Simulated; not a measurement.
Program: an electronic-structure code.

Input:

```yaml
accuracy: low
crystal:
  lattice:
    - [0.0, 5.4307, 5.4307]
    - [5.4307, 0.0, 5.4307]
    - [5.4307, 5.4307, 0.0]
  atoms:
    - { symbol: Si, position: [-0.01001317, 0.03741328, -0.02619421] }
    - { symbol: Si, position: [0.09585626, 0.15223867, 0.11288327] }
    - { symbol: Si, position: [-0.02150848, 0.01658983, 0.4921554] }
    - { symbol: Si, position: [0.14268419, 0.12350675, 0.60333989] }
    - { symbol: Si, position: [-0.00756638, 0.53578482, -0.02007381] }
    - { symbol: Si, position: [0.06994113, 0.67029886, 0.13926729] }
    - { symbol: Si, position: [-0.02031608, 0.49322355, 0.51991251] }
    - { symbol: Si, position: [0.13331476, 0.64675034, 0.591312] }
    - { symbol: Si, position: [0.46495585, 0.01292822, 0.00977298] }
    - { symbol: Si, position: [0.61546101, 0.1679986, 0.08501671] }
    - { symbol: Si, position: [0.51434128, -0.01357022, 0.46130233] }
    - { symbol: Si, position: [0.58640065, 0.14960276, 0.6357304] }
    - { symbol: Si, position: [0.45438983, 0.5269619, -0.01773072] }
    - { symbol: Si, position: [0.61112613, 0.64167782, 0.0996428] }
    - { symbol: Si, position: [0.49613828, 0.49812449, 0.46760959] }
    - { symbol: Si, position: [0.60181174, 0.63517148, 0.61462344] }
    - { symbol: Li, position: [0.36069441, 0.40317734, 0.84237975] }
total_charge: 1
basis:
  ecutwfc: 420.0
kpoints:
  mp_grid: { grid: [2, 2, 2] }
hamiltonian:
  xc: pbe
scf:
  occupations: { method: fermi_dirac, width: 0.02 }
  lower_state_search: "off"
  max_iter: 73
md:
  timestep: 1
  n_steps: 25
  ensemble: nvt_nose_hoover
  temperature: 1260.0
  initial_velocities: maxwell_boltzmann
  seed: 449998
  nose_hoover: { tau: 50.0, chain_length: 1 }
  dt: 0.5
```

Launched with:

```bash
$ dft run input.yaml --threads 1 --pin off --max-ram 3072MiB --backend cpu --events-out ev --progress --plain --runs-dir out
```

Q: What happens when this is run?

A: The input was rejected before any iteration.

```
Error: YAML parse error: error: line 44 column 3: unknown field `dt`, expected one of timestep, n_steps, ensemble, temperature, temperature_schedule, friction, pressure, stress_2d, fix_cell, beads, quantum_up_to, nose_hoover, initial_velocities, initial_site_velocities, seed, constraints, density_extrapolation, masses
  --> <input>:44:3
   |
42 |   seed: 449998
43 |   nose_hoover: { tau: 50.0, chain_length: 1 }
44 |   dt: 0.5
   |   ^ unknown field `dt`, expected one of timestep, n_steps, ensemble, temperature, temperature_schedule, friction, pressure, stress_2d, fix_cell, beads, quantum_up_to, nose_hoover, initial_velocities, initial_site_velocities, seed, constraints, density_extrapolation, masses
45 | checkpoint: { write: ck, compress: false, write_wavefunctions: fals…
```

Time and hardware: the PBE dynamics run behind this (17 atoms in its input) lasted 0.02 s of wall time on one thread of Arm Neoverse V2. The host was shared with other jobs. The program was a development build.
